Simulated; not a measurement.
# Al2Pt: stress in a strained cell

Al2Pt is deformed so: zz strain of -1 %. What stress and forces result, by LAPW, PAW and all-electron datasets made for the crystal?

Program: an electronic-structure code. Level of theory: DFT LDA, scalar-relativistic. These are calculated values, not measurements.

### 1 The structure to begin with

Symmetry: Fm-3m, No. 225, cubic system. The conventional cell has a = 5.910 Å, b = 5.910 Å, c = 5.910 Å, α = 90.00°, β = 90.00°, γ = 90.00°. Al (site symmetry -43m) is surrounded by 4 Pt at 2.56 Å. Pt (site symmetry m-3m) has 8 Al at 2.56 Å in its first shell of neighbours.

As a file:

```xyz
3
Lattice="0.0000 2.9550 2.9550 2.9550 0.0000 2.9550 2.9550 2.9550 0.0000" Properties=species:S:1:pos:R:3 pbc="T T T"
Al    1.4775    1.4775    1.4775
Al    4.4325    4.4325    4.4325
Pt    0.0000    0.0000    0.0000
```

Atoms are numbered in the order of the input: Al1, Al2, Pt3.

### 2 The deformed structure

Space group Fm-3m before, I4/mmm after.

### 3 LAPW, all electrons

File input.yaml:

```yaml
crystal:
  lattice:
    - [0.0, 2.955, 2.92545]
    - [2.955, 0.0, 2.92545]
    - [2.955, 2.955, 0.0]
  atoms:
    - { symbol: Al, position: [0.25, 0.25, 0.25] }
    - { symbol: Al, position: [0.75, 0.75, 0.75] }
    - { symbol: Pt, position: [0.0, 0.0, 0.0] }
kpoints:
  mp_grid: { grid: [12, 12, 12] }
  band_path:
    path:
      - [0.0, 0.0, 0.0]
      - [0.0, 0.5, 0.5]
      - [0.25, 0.75, 0.5]
      - [0.0, 0.5, 0.0]
      - [0.0, 0.0, 0.0]
      - [0.5, 0.5, 0.0]
      - [0.3775380063, 0.6224619937, 0.0]
      - [-0.3775380063, 0.3775380063, 0.0]
      - [0.0, 0.0, 0.0]
    npoints: 5
scf:
  occupations: { method: fermi_dirac, width: 0.08 }
hamiltonian:
  xc: lda
  pseudopotentials: { kind: all_electron, lapw: { basis_error: 0.001 } }
output:
  forces: true
  stress: true
  eigenvalues: true
```

On the command line:

```console
$ dft run input.yaml --threads 1 --pin off --max-ram 4096MiB --backend cpu --events-out ev --progress --plain --runs-dir out
```

Output (excerpt; [...] marks lines left out):

```text
LAPW: plane waves up to 8.247 Å⁻¹, error target 1.0e-3 eV per atom; small_component_spin mean_spin; Al in spheres of 1.139 Å, 11 of its electrons in bands, Dirac shells []; Pt in spheres of 1.411 Å, 42 of its electrons in bands, Dirac shells []
[...]
Pseudopotentials: kind: all_electron
Pseudopotential: Al, LAPW, valence charge 11, Koelling and Harmon's equation, gaussian nucleus
Pseudopotential: Pt, LAPW, valence charge 42, Koelling and Harmon's equation, gaussian nucleus
Functional definition: SPW92
[...]
Crystal: 3 atoms, lattice volume = 51.090 Å³
Basis set: ecut = 259.1387769937311 eV, 531 PW (Γ), exchange–correlation at level 2
Bands: 39, of which v1, the nominal top of the filled ones, is band 32 counted from 1 (31 counted from 0)
Symmetry: 16 space group operations
Space group: I4/mmm (ITA 139), of the structure as read, at distance tolerance 3.7e-5 Å
k-points: 163 of 1728
[...]
SCF iter   1: F=—  HF=-513848.719859 eV  |F-HF|=—  |Δ(HF+E_count)|=         —  Δρ=2.70e-2  dr2=2.09e-1  ethr=3.25e-4  ⟨swp⟩=2.8  Hψ=41051  notcnv=0
[...]
SCF iter   7: F=-513848.147176 eV  HF=-513848.147176 eV  |F-HF|=3.49e-10  |Δ(HF+E_count)|=   4.76e-7  Δρ=7.40e-6  dr2=1.29e-8  ethr=1.55e-9  ⟨swp⟩=2.0  Hψ=17780  notcnv=0
[...]
NSCF: frozen V_eff on 41 k-points
SCF converged after 7 iterations
Free energy (F): -513848.147176 eV
[...]
E sigma→0 (E₀):  -513848.134466 eV
Entropy (-TS):   -0.025421 eV (-8.474 meV/atom)
Fermi energy:    14.142347 eV
[...]
--- Forces (eV/Å), atoms counted from 1 ---
  atom   1  Al     0.00000000    -0.00000000     0.00000000
  atom   2  Al     0.00000000    -0.00000000     0.00000000
  atom   3  Pt    -0.00000000     0.00000000     0.00000000
[...]
--- Stress (GPa, compression-positive) ---
       -2.846106       0.000000       0.000000
        0.000000      -2.846106       0.000000
        0.000000       0.000000      -2.126796
  P = ⅓ Tr σ = -2.6063 GPa (-26.063 kbar)
--- Band table (eV; the first three rows and the last of 163) ---
[...]
```

It took 20 s on 1 thread of AMD EPYC 9R45 (Zen 5), shared host; peak memory 0.88 GiB.

Result: pressure -2.61 GPa; no gap.

### 4 Frozen-core PAW

File input.yaml:

```yaml
crystal:
  lattice:
    - [0.0, 2.955, 2.92545]
    - [2.955, 0.0, 2.92545]
    - [2.955, 2.955, 0.0]
  atoms:
    - { symbol: Al, position: [0.25, 0.25, 0.25] }
    - { symbol: Al, position: [0.75, 0.75, 0.75] }
    - { symbol: Pt, position: [0.0, 0.0, 0.0] }
kpoints:
  mp_grid: { grid: [12, 12, 12] }
scf:
  occupations: { method: fermi_dirac, width: 0.08 }
hamiltonian:
  xc: lda
  pseudopotentials: { kind: paw }
output:
  forces: true
  stress: true
  eigenvalues: true
  efg: { contact_densities: true }
```

On the command line:

```console
$ dft run input.yaml --threads 1 --pin off --max-ram 4096MiB --backend cpu --events-out ev --progress --plain --runs-dir out
```

Output (excerpt; [...] marks lines left out):

```text
Pt: output.efg is read without spin–orbit coupling, which moves field gradients at and beside such atoms by some per cent and up to a factor of two; PAW files take it under magnetization.noncollinear and magnetization.spin_orbit
[...]
Pseudopotentials: kind: paw
Pseudopotential: Al, paw, valence charge 3, recommended cutoff 420 eV (normal)
Pseudopotential: Pt, paw, valence charge 18, recommended cutoff 420 eV (normal)
Functional definition: SPW92
[...]
Crystal: 3 atoms, lattice volume = 51.090 Å³
Basis set: ecut = 420 eV, 965 PW (Γ)
Bands: 16, of which v1, the nominal top of the filled ones, is band 12 counted from 1 (11 counted from 0)
Symmetry: 16 space group operations
Space group: I4/mmm (ITA 139), of the structure as read, at distance tolerance 3.7e-5 Å
k-points: 163 of 1728
[...]
--- Stress (GPa, compression-positive) ---
       -2.856750       0.000000       0.000000
        0.000000      -2.856750       0.000000
        0.000000       0.000000      -2.136702
  P = ⅓ Tr σ = -2.6167 GPa (-26.167 kbar)
--- PAW observables at the nuclei: V_zz in 10²¹ V/m², potentials from the cell's mean, atoms counted from 1 ---
  atom   1  Al V_zz =    -0.026889   η = 0.0000   by run symmetry: allowed
            electrostatic potential = -1234.524885 V   contact ρ = 9984.944211 e/Å³
  atom   2  Al V_zz =    -0.026889   η = 0.0000   by run symmetry: allowed
            electrostatic potential = -1234.524885 V   contact ρ = 9984.944211 e/Å³
  atom   3  Pt V_zz =    +0.896114   η = 0.0000   by run symmetry: allowed
            electrostatic potential = -16114.546858 V   contact ρ = 12038843.104232 e/Å³
--- Band table (eV; the first three rows and the last of 163) ---
  k-point 0: bands = ["-87.7301", "-41.8715", "-41.8715", "-41.8634", "0.9892", "6.1550", "6.1705", "6.1705", "7.5150", "7.5563", "14.1842", "15.0747", "15.0747", "15.1473", "16.6472", "16.7985"]
[...]
```

Wall time 2.6 s (1 thread of AMD EPYC 9R45 (Zen 5), shared host); peak memory 0.5 GiB.

Read from it: pressure -2.62 GPa; no gap; Vzz Al1 -0.03 (η = 0.00), Pt3 0.90 (η = 0.00) (10²¹ V/m²).

### 5 All-electron PAW on datasets made for the crystal

Changes to input.yaml since step 4:

```diff
@@ -15,3 +15,3 @@
   xc: lda
-  pseudopotentials: { kind: paw }
+  pseudopotentials: { kind: all_electron, datasets: crystal }
 output:
```

On the command line:

```console
$ dft run input.yaml --threads 1 --pin off --max-ram 4096MiB --backend cpu --events-out ev --progress --plain --runs-dir out
```

Output (excerpt; [...] marks lines left out):

```text
[...]
Pt: output.efg is read without spin–orbit coupling, which moves field gradients at and beside such atoms by some per cent and up to a factor of two; PAW files take it under magnetization.noncollinear and magnetization.spin_orbit
[...]
Pseudopotentials: kind: all_electron
Pseudopotential: Al, paw, valence charge 11, recommended cutoff 260 eV (normal), Koelling and Harmon's equation, gaussian nucleus
Pseudopotential: Pt, paw, valence charge 18, recommended cutoff 260 eV (normal), Koelling and Harmon's equation, gaussian nucleus
Functional definition: SPW92
[...]
Crystal: 3 atoms, lattice volume = 51.090 Å³
Basis set: ecut = 260 eV, 531 PW (Γ)
Bands: 12, of which v1, the nominal top of the filled ones, is band 8 counted from 1 (7 counted from 0)
Symmetry: 16 space group operations
Space group: I4/mmm (ITA 139), of the structure as read, at distance tolerance 3.7e-5 Å
[...]
--- Stress (GPa, compression-positive) ---
       -2.848578       0.000000       0.000000
        0.000000      -2.848578       0.000000
        0.000000       0.000000      -2.129573
  P = ⅓ Tr σ = -2.6089 GPa (-26.089 kbar)
  It holds what live shells' own plane waves past their cutoff add
--- PAW observables at the nuclei: V_zz in 10²¹ V/m², potentials from the cell's mean, atoms counted from 1 ---
  atom   1  Al V_zz =    -0.025749   η = 0.0000   by run symmetry: allowed
            electrostatic potential = -1231.462950 V   contact ρ = 9990.953271 e/Å³
  atom   2  Al V_zz =    -0.025749   η = 0.0000   by run symmetry: allowed
            electrostatic potential = -1231.462950 V   contact ρ = 9990.953271 e/Å³
  atom   3  Pt V_zz =    +0.918312   η = 0.0000   by run symmetry: allowed
            electrostatic potential = -16108.121764 V   contact ρ = 12031480.745668 e/Å³
--- Band table (eV; the first three rows and the last of 163) ---
  k-point 0: bands = ["3.8248", "8.9950", "9.0103", "9.0103", "10.3568", "10.3980", "17.0128", "17.9307", "17.9307", "18.0033"]
[...]
```

It took 7.5 s on 1 thread of AMD EPYC 9R45 (Zen 5), shared host; peak memory 0.71 GiB.

Read from it: pressure -2.61 GPa; no gap; Vzz Al1 -0.03 (η = 0.00), Pt3 0.92 (η = 0.00) (10²¹ V/m²).

### 6 Side by side

Stress (GPa, compression positive):

| method | xx | yy | zz | yz | xz | xy |
| --- | --- | --- | --- | --- | --- | --- |
| LAPW | -2.85 | -2.85 | -2.13 | 0.00 | 0.00 | 0.00 |
| PAW | -2.86 | -2.86 | -2.14 | 0.00 | 0.00 | 0.00 |
| crystal datasets | -2.85 | -2.85 | -2.13 | 0.00 | 0.00 | 0.00 |

| method | pressure (GPa) | Vzz Al1 (10²¹ V/m²) | Vzz Pt3 (10²¹ V/m²) | SCF cycles, by the record's count |
| --- | --- | --- | --- | --- |
| LAPW | -2.61 | – | – | 7 |
| PAW | -2.62 | -0.03 | 0.90 | 7 |
| crystal datasets | -2.61 | -0.03 | 0.92 | 9 |

### 7 Results

| quantity | value |
| --- | --- |
| pressure | LAPW -2.61, PAW -2.62, crystal datasets -2.61 GPa |
| largest shear or deviatoric stress (LAPW) | 0.48 GPa |

The largest part of the stress beyond the pressure is 0.48 GPa in size, in the zz component; the atoms are carried along and not relaxed. No run of the undeformed cell stands beside it, so pressure and stress hold what the given cell had before the change, as far as its symmetry allows. PAW: stress within 0.02 GPa of LAPW. Crystal datasets: stress within 0.01 GPa of LAPW. Spin-orbit coupling is left out, though the cell holds Pt; in elements this heavy it can shift bands and gaps by tenths of an eV.
